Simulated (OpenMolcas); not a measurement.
**Re³⁺ among point charges: CASSCF and CASPT2 levels and susceptibility**

Aim: the splitting of the states of Re³⁺ in the field of 6 point charges, its lowest levels with spin-orbit coupling and its magnetic susceptibility.

The numbers are computed with OpenMolcas 26.06 (state-averaged CASSCF and CASPT2, spin-orbit coupling by RASSI with atomic mean-field integrals), except any that are marked as measured or tabulated.

**1. The atom as given**

```
Species                           : Re³⁺ (rhenium, Z = 75, 72 electrons)
Basis                             : ANO-RCC-VTZP [8s7p5d3f2g1h], 104 functions
Scalar Hamiltonian                : DKH2, point nucleus
Inactive shells                   : 1s 2s 2p 3s 3p 3d 4s 4p 4d 4f 5s 5p
Active space                      : 4 electrons in 5 orbitals (5d)
Some configurations of this space : 5d⁴
Orbitals                          : optimised for each spin and parity, averaged over all roots
```

Outer shells as boxes (Hund's rule):

5d4
```
5d [↑ ][↑ ][↑ ][↑ ][  ]
```

The ion sits among 6 point charges of -1.7 e arranged as an octahedron (Oh), 2.25 Å from the ion.

The work runs as a chain of OpenMolcas steps in one folder; each step below is one input file. Labels, J, g values, rates, χT and fits are worked out afterwards by a script from the matrices that RASSI stores. The input lists half of the charges; inversion (Group=XYZ) makes the rest.

**2. One- and two-electron integrals**

a.inp

```
&GATEWAY
Coord
1

Re 0.0 0.0 0.0
Basis=ANO-RCC-VTZP
Group=XYZ
NoMove
AngMom=0.0 0.0 0.0
AMFI
XField
3 Angstrom 0
2.250000 0.000000 0.000000 -1.700000
0.000000 2.250000 0.000000 -1.700000
0.000000 0.000000 2.250000 -1.700000
&SEWARD
```

Output:

```text
Basis set label: RE.ANO-RCC...8S7P5D3F2G1H.

      Electronic valence basis set:
      ------------------
      Associated Effective Charge  75.000000 au
      Associated Actual Charge     75.000000 au
      Nuclear Model: Point charge

      Shell  nPrim  nBasis  Cartesian Spherical Contaminant
         s      24       8        X
         p      21       7        X
         d      15       5                 X
         f      11       3                 X
         g       4       2                 X
         h       2       1                 X
                  Relativistic Douglas-Kroll-Hess integrals:
                    - DKH order of Hamiltonian: 2
                    - DKH order of Properties : 0
                  Atomic mean-field integrals
```

**3. Reference wave functions, quintets of even parity, 5 roots**

a.inp

```
&RASSCF
FileOrb=start.orb
Symmetry=1
Spin=5
nActEl=4 0 0
Inactive=15 19
Ras2=5 0
CIRoot=5 5 1
SDav=5
CIMx=300
Iter=120 100
PrWF=0.3
OrbListing=Nothing
MaxOrb=0
>>> COPY $Project.JobIph JOB001
```

start.orb holds the contracted functions of the basis, ordered by shell, or the orbitals of the step before.

Output, cut to the lines that bear on the results:

```text
[...]
      Number of active orbitals                  5
[...]
      Spin quantum number                      2.0
[...]
      Active orbitals                            5   0
[...]
      Number of CSFs                             5
      Number of root(s) required                 5
[...]
      Convergence after  9 iterations
[...]
      Natural orbitals and occupation numbers for root  1
      sym 1:   1.000000   1.000000   1.000000   1.000000   0.000000
      Natural orbitals and occupation numbers for root  2
      sym 1:   0.000000   1.000000   1.000000   1.000000   1.000000
      Natural orbitals and occupation numbers for root  3
      sym 1:   1.000000  -0.000000   1.000000   1.000000   1.000000
::    RASSCF root number  1 Total energy: -16682.02093783
::    RASSCF root number  2 Total energy: -16682.02093783
::    RASSCF root number  3 Total energy: -16681.98749984
::    RASSCF root number  4 Total energy: -16681.98749984
::    RASSCF root number  5 Total energy: -16681.98749984
```

**4. CASSCF: triplets of even parity, 45 roots**

a.inp

```
&RASSCF
FileOrb=start.orb
Symmetry=1
Spin=3
nActEl=4 0 0
Inactive=15 19
Ras2=5 0
CIRoot=45 45 1
SDav=45
CIMx=300
Iter=120 100
PrWF=0.3
OrbListing=Nothing
MaxOrb=0
>>> COPY $Project.JobIph JOB002
```

Output, cut to the lines that bear on the results:

```text
[...]
      Number of active orbitals                  5
[...]
      Spin quantum number                      1.0
[...]
      Active orbitals                            5   0
[...]
      Number of CSFs                            45
      Number of root(s) required                45
[...]
      Convergence after  8 iterations
[...]
      Natural orbitals and occupation numbers for root  1
      sym 1:   0.030358   1.876231   1.000027   0.999960   0.093423
      Natural orbitals and occupation numbers for root  2
      sym 1:   0.030477   1.008807   0.989230   1.887011   0.084476
      Natural orbitals and occupation numbers for root  3
      sym 1:   0.084514   1.008829   1.886982   0.989211   0.030464
::    RASSCF root number  1 Total energy: -16681.97017664
::    RASSCF root number  2 Total energy: -16681.97017664
::    RASSCF root number  3 Total energy: -16681.97017664
[...]
::    RASSCF root number 27 Total energy: -16681.88629507
::    RASSCF root number 28 Total energy: -16681.88578241
::    RASSCF root number 29 Total energy: -16681.88578241
::    RASSCF root number 30 Total energy: -16681.88049963
```

**5. CASSCF: singlets of even parity, 50 roots**

a.inp

```
&RASSCF
FileOrb=start.orb
Symmetry=1
Spin=1
nActEl=4 0 0
Inactive=15 19
Ras2=5 0
CIRoot=50 50 1
SDav=50
CIMx=300
Iter=120 100
PrWF=0.3
OrbListing=Nothing
MaxOrb=0
>>> COPY $Project.JobIph JOB003
```

Output, cut to the lines that bear on the results:

```text
[...]
      Number of active orbitals                  5
[...]
      Spin quantum number                      0.0
[...]
      Active orbitals                            5   0
[...]
      Number of CSFs                            50
      Number of root(s) required                50
[...]
      Convergence after  8 iterations
[...]
      Natural orbitals and occupation numbers for root  1
      sym 1:   0.076215   0.990081   0.109643   1.821123   1.002939
      Natural orbitals and occupation numbers for root  2
      sym 1:   0.110750   0.994908   0.078599   0.998141   1.817602
      Natural orbitals and occupation numbers for root  3
      sym 1:   0.108991   1.822026   0.075464   0.970468   1.023050
::    RASSCF root number  1 Total energy: -16681.93185770
::    RASSCF root number  2 Total energy: -16681.93185770
::    RASSCF root number  3 Total energy: -16681.93185770
[...]
::    RASSCF root number 27 Total energy: -16681.84562513
::    RASSCF root number 28 Total energy: -16681.83353955
::    RASSCF root number 29 Total energy: -16681.83328939
::    RASSCF root number 30 Total energy: -16681.83328939
```

**6. RASSI: spin-orbit coupling between the states**

a.inp

```
&RASSI
NrOfJobIphs=3 5 45 50
1 2 3 4 5
1 2 3 4 5 6 7 8 9 10 11 12 13 14 15 16 17 18 19 20 21 22 23 24 25 26 27
28 29 30 31 32 33 34 35 36 37 38 39 40 41 42 43 44 45
1 2 3 4 5 6 7 8 9 10 11 12 13 14 15 16 17 18 19 20 21 22 23 24 25 26 27
28 29 30 31 32 33 34 35 36 37 38 39 40 41 42 43 44 45 46 47 48 49 50
IphNames
JOB001
JOB002
JOB003
EJob
SpinOrbit
DIPRint=1.0
SOCoupling=1000.0
Subsets=2
Property=9
'ANGMOM' 1 'ANGMOM' 2 'ANGMOM' 3 'MLTPL  1' 1 'MLTPL  1' 2 'MLTPL  1' 3
'AMFI' 1 'AMFI' 2 'AMFI' 3
SOProperty=3
'ANGMOM' 1 'ANGMOM' 2 'ANGMOM' 3
```

Output:

```text
SPIN-FREE ENERGIES:
  (Shifted by EMIN (a.u.) =     -16682.0209378309)

 SF State       Relative EMIN(au)   Rel lowest level(eV)    D:o, cm**(-1)      L_eff

     1             0.0000000000        0.0000000000              0.0000         2.0
     2             0.0000000000        0.0000000000              0.0000         2.0
     3             0.0334379925        0.9098941293           7338.7911         2.0
     4             0.0334379925        0.9098941293           7338.7911         2.0
     5             0.0334379925        0.9098941293           7338.7911         2.0
     6             0.0507611865        1.3812822521          11140.7927         4.1
     7             0.0507611865        1.3812822521          11140.7927         4.1
     8             0.0507611865        1.3812822521          11140.7927         4.1
     9             0.0768531547        2.0912808767          16867.3178         4.9
    10             0.0768531547        2.0912808767          16867.3178         4.9
    11             0.0795422911        2.1644560047          17457.5150         3.7
    12             0.0795422911        2.1644560047          17457.5150         3.7
    13             0.0795422911        2.1644560047          17457.5150         3.7
    14             0.0821837893        2.2363348344          18037.2569         4.0
    15             0.0821837893        2.2363348344          18037.2569         4.0
    16             0.0821837893        2.2363348344          18037.2569         4.0
    51             0.0890801305        2.4239938385          19550.8288         4.9
    52             0.0890801305        2.4239938385          19550.8288         4.9
    53             0.0890801305        2.4239938385          19550.8288         4.9
    17             0.0892983899        2.4299329776          19598.7312         3.0
    18             0.0909372363        2.4745282621          19958.4164         4.0
    54             0.0919359387        2.5017043390          20177.6063         5.4
    55             0.0919359387        2.5017043390          20177.6063         5.4
    20             0.1040382590        2.8310252487          22833.7585         3.6
    19             0.1040382590        2.8310252487          22833.7585         3.6
    21             0.1078746383        2.9354184493          23675.7465         4.6
    22             0.1078746383        2.9354184493          23675.7465         4.6
    23             0.1078746383        2.9354184493          23675.7465         4.6
    56             0.1101052386        2.9961161757          24165.3067         4.2
    24             0.1136835394        3.0934867006          24950.6529         4.2
    26             0.1136835394        3.0934867006          24950.6529         4.2
    25             0.1136835394        3.0934867006          24950.6529         4.2
    57             0.1144423504        3.1141350005          25117.1927         5.9
    58             0.1154412462        3.1413163383          25336.4249         5.2
    59             0.1154412462        3.1413163383          25336.4249         5.2
    60             0.1154412462        3.1413163383          25336.4249         5.2
    27             0.1180847692        3.2132502631          25916.6112         3.4
    28             0.1180847692        3.2132502631          25916.6112         3.4
    29             0.1180847692        3.2132502631          25916.6112         3.4
    61             0.1217238657        3.3122751257          26715.3006         5.0
Eigenvalues of complex Hamiltonian:
   -----------------------------------
  (Shifted by EMIN (a.u.) =     -16682.0209378309)

 SO State       Relative EMIN(au)   Rel lowest level(eV)    D:o, cm**(-1)     J-value

     1            -0.0295283920        0.0000000000              0.0000         1.0
     2            -0.0185822894        0.2978586278           2402.3918         1.5
     3            -0.0185822894        0.2978586278           2402.3918         1.5
     4            -0.0185822894        0.2978586280           2402.3919         1.3
     5            -0.0109079750        0.5066873591           4086.7092         1.7
     6            -0.0109079750        0.5066873590           4086.7092         2.2
     7            -0.0081773772        0.5809907113           4686.0061         2.0
     8            -0.0081773772        0.5809907113           4686.0061         2.2
     9            -0.0081773772        0.5809907113           4686.0061         2.2
    10            -0.0047631279        0.6738971668           5435.3472         2.4
    11             0.0196210091        1.3374233378          10787.0467         2.0
    12             0.0196210091        1.3374233379          10787.0467         2.2
    13             0.0196210091        1.3374233380          10787.0467         2.2
    14             0.0211462786        1.3789280361          11121.8047         2.5
    15             0.0211462786        1.3789280361          11121.8047         2.5
    16             0.0211462786        1.3789280361          11121.8047         2.5
    17             0.0232206944        1.4353757644          11577.0863         3.0
    18             0.0272422993        1.5448092107          12459.7266         2.8
    19             0.0272422993        1.5448092105          12459.7266         3.2
    20             0.0282954816        1.5734677609          12690.8734         2.2
    21             0.0282954816        1.5734677607          12690.8734         3.2
    22             0.0282954816        1.5734677608          12690.8734         3.2
    23             0.0299955576        1.6197291833          13063.9969         2.9
    24             0.0299955576        1.6197291831          13063.9969         3.3
    25             0.0299955576        1.6197291832          13063.9969         2.9
    26             0.0304203909        1.6312894870          13157.2370         2.4
    27             0.0418803022        1.9431295611          15672.3969         3.4
    28             0.0418803022        1.9431295614          15672.3969         3.0
    29             0.0418803023        1.9431295616          15672.3969         3.0
    30             0.0430957808        1.9762044178          15939.1636         3.2
    31             0.0430957808        1.9762044177          15939.1636         2.9
    32             0.0430957808        1.9762044176          15939.1636         2.9
    33             0.0432389190        1.9800994075          15970.5788         3.2
    34             0.0432389191        1.9800994081          15970.5788         2.7
    35             0.0628193670        2.5129105391          20267.9904         3.8
    36             0.0628193670        2.5129105390          20267.9904         3.8
    37             0.0628193669        2.5129105385          20267.9904         2.3
    38             0.0644796268        2.5580885110          20632.3753         4.1
    39             0.0644796268        2.5580885110          20632.3753         3.6
    40             0.0644796268        2.5580885111          20632.3753         3.6
    41             0.0696663744        2.6992271036          21770.7348         3.7
Weights of the five most important spin-orbit-free states for each spin-orbit state.

 SO State  Total energy (au)           Spin-free states, spin, and weights
 -------------------------------------------------------------------------------------------------------
    1        -0.029528       1 2.0  0.2735    2 2.0  0.2735    5 2.0  0.0576    3 2.0  0.0576    4 2.0  0.0576
    2        -0.018582       2 2.0  0.4100    1 2.0  0.3067    5 2.0  0.0908    3 2.0  0.0428    6 1.0  0.0343
    3        -0.018582       1 2.0  0.5741    2 2.0  0.1426    3 2.0  0.0904    5 2.0  0.0428    6 1.0  0.0344
    4        -0.018582       2 2.0  0.5225    1 2.0  0.1942    4 2.0  0.1158    8 1.0  0.0344    7 1.0  0.0343
    5        -0.010908       1 2.0  0.4283    2 2.0  0.4283    5 2.0  0.0437    3 2.0  0.0328    7 1.0  0.0192
    6        -0.010908       2 2.0  0.4283    1 2.0  0.4283    4 2.0  0.0507    6 1.0  0.0233    3 2.0  0.0189
    7        -0.008177       1 2.0  0.6502    2 2.0  0.2413    5 2.0  0.0241    3 2.0  0.0240    8 1.0  0.0096
    8        -0.008177       2 2.0  0.8063    1 2.0  0.0852    4 2.0  0.0240    5 2.0  0.0217    6 1.0  0.0096
    9        -0.008177       1 2.0  0.6018    2 2.0  0.2897    4 2.0  0.0240    3 2.0  0.0217    6 1.0  0.0096
   10        -0.004763       2 2.0  0.4796    1 2.0  0.4796   36 1.0  0.0069   35 1.0  0.0069   37 1.0  0.0069
   11         0.019621       4 2.0  0.4717    3 2.0  0.1767    5 2.0  0.1748   19 1.0  0.0228    7 1.0  0.0211
   12         0.019621       3 2.0  0.4693    5 2.0  0.1772    4 2.0  0.1767    2 2.0  0.0237    6 1.0  0.0211
```

These steps took 26 s in all on 1 thread, shared host.

Spin-free states, with their symmetry labels:

```csv
state,degeneracy,E (cm-1),free-ion L (%)
5E,2,0,D (100)
5T2,3,7339,D (100)
3T1,3,11141,H (50)
3E,2,16867,H (92)
3T1,3,17458,H (44)
3T2,3,18037,F (50)
1T2,3,19551,G (50)
3A2,1,19599,F (100)
3A1,1,19958,G (100)
1E,2,20178,I (76)
3E,2,22834,G (71)
3T1,3,23676,H (64)
1A1,1,24165,G (41)
3T2,3,24951,H (48)
1A2,1,25117,I (97)
1T2,3,25336,I (60)
3T1,3,25917,G (35)
1T1,3,26715,I (49)
3T2,3,29551,G (66)
3E,2,29663,D (73)
1E,2,29909,D (53)
3T2,3,30823,D (87)
3T1,3,31273,P (37)
1T2,3,32281,I (88)
```

With spin-orbit coupling:

```json
{"E (cm-1)": "0.0", "Degeneracy": "1", "Label": "A1", "2S+1": "5"}
{"E (cm-1)": "2402", "Degeneracy": "3", "Label": "T1", "2S+1": "5"}
{"E (cm-1)": "4087", "Degeneracy": "2", "Label": "E", "2S+1": "5"}
{"E (cm-1)": "4686", "Degeneracy": "3", "Label": "T2", "2S+1": "5"}
{"E (cm-1)": "5435", "Degeneracy": "1", "Label": "A2", "2S+1": "5"}
{"E (cm-1)": "10787", "Degeneracy": "3", "Label": "T2", "2S+1": "5"}
{"E (cm-1)": "11122", "Degeneracy": "3", "Label": "T1", "2S+1": "5"}
{"E (cm-1)": "11577", "Degeneracy": "1", "Label": "A1", "2S+1": "5"}
{"E (cm-1)": "12460", "Degeneracy": "2", "Label": "E", "2S+1": "5"}
{"E (cm-1)": "12691", "Degeneracy": "3", "Label": "T1", "2S+1": "5"}
{"E (cm-1)": "13064", "Degeneracy": "3", "Label": "T2", "2S+1": "5"}
{"E (cm-1)": "13157", "Degeneracy": "1", "Label": "A1", "2S+1": "3"}
{"E (cm-1)": "15672", "Degeneracy": "3", "Label": "T2", "2S+1": "3"}
{"E (cm-1)": "15939", "Degeneracy": "3", "Label": "T1", "2S+1": "3"}
{"E (cm-1)": "15971", "Degeneracy": "2", "Label": "E", "2S+1": "3"}
{"E (cm-1)": "20268", "Degeneracy": "3", "Label": "T1", "2S+1": "3"}
{"E (cm-1)": "20632", "Degeneracy": "3", "Label": "T2", "2S+1": "3"}
{"E (cm-1)": "21771", "Degeneracy": "2", "Label": "E", "2S+1": "3"}
{"E (cm-1)": "22012", "Degeneracy": "1", "Label": "A1", "2S+1": "3"}
{"E (cm-1)": "22048", "Degeneracy": "3", "Label": "T1", "2S+1": "3"}
{"E (cm-1)": "22533", "Degeneracy": "3", "Label": "T2", "2S+1": "3"}
{"E (cm-1)": "23787", "Degeneracy": "3", "Label": "T1", "2S+1": "3"}
{"E (cm-1)": "24613", "Degeneracy": "3", "Label": "T1", "2S+1": "3"}
{"E (cm-1)": "24794", "Degeneracy": "3", "Label": "T2", "2S+1": "3"}
```

The table of states holds 24 of 43 computed; the rest, higher up, is left out.

Powder χT (cm³ K/mol): 0.00 at 2 K, 0.00 at 5 K, 0.01 at 10 K, 0.01 at 20 K, 0.03 at 50 K, 0.06 at 100 K, 0.09 at 150 K, 0.12 at 200 K, 0.15 at 250 K, 0.18 at 300 K.

Orbitals of the lowest block (energies include the constant potential of the surroundings):

```csv
shell,space,energy (hartree),mean occupation,⟨r²⟩ (bohr²)
1s,inactive,-2641.6256,2.000,0.000416
2s,inactive,-462.5267,2.000,0.00679
2p,inactive,-405.1751,6.000,0.00563
3s,inactive,-108.4314,2.000,0.0443
3p,inactive,-91.1042,6.000,0.0450
3d,inactive,-70.6009,10.000,0.0377
4s,inactive,-22.8241,2.000,0.220
4p,inactive,-17.0059,6.000,0.248
4d,inactive,-9.3970,10.000,0.290
4f,inactive,-0.9244,14.000,0.403
5s,inactive,-2.3915,2.000,1.24
5p,inactive,-0.8003,6.000,1.63
5d,RAS2,,4.000,3.24
```

(Part 1 of 2 ends here.)
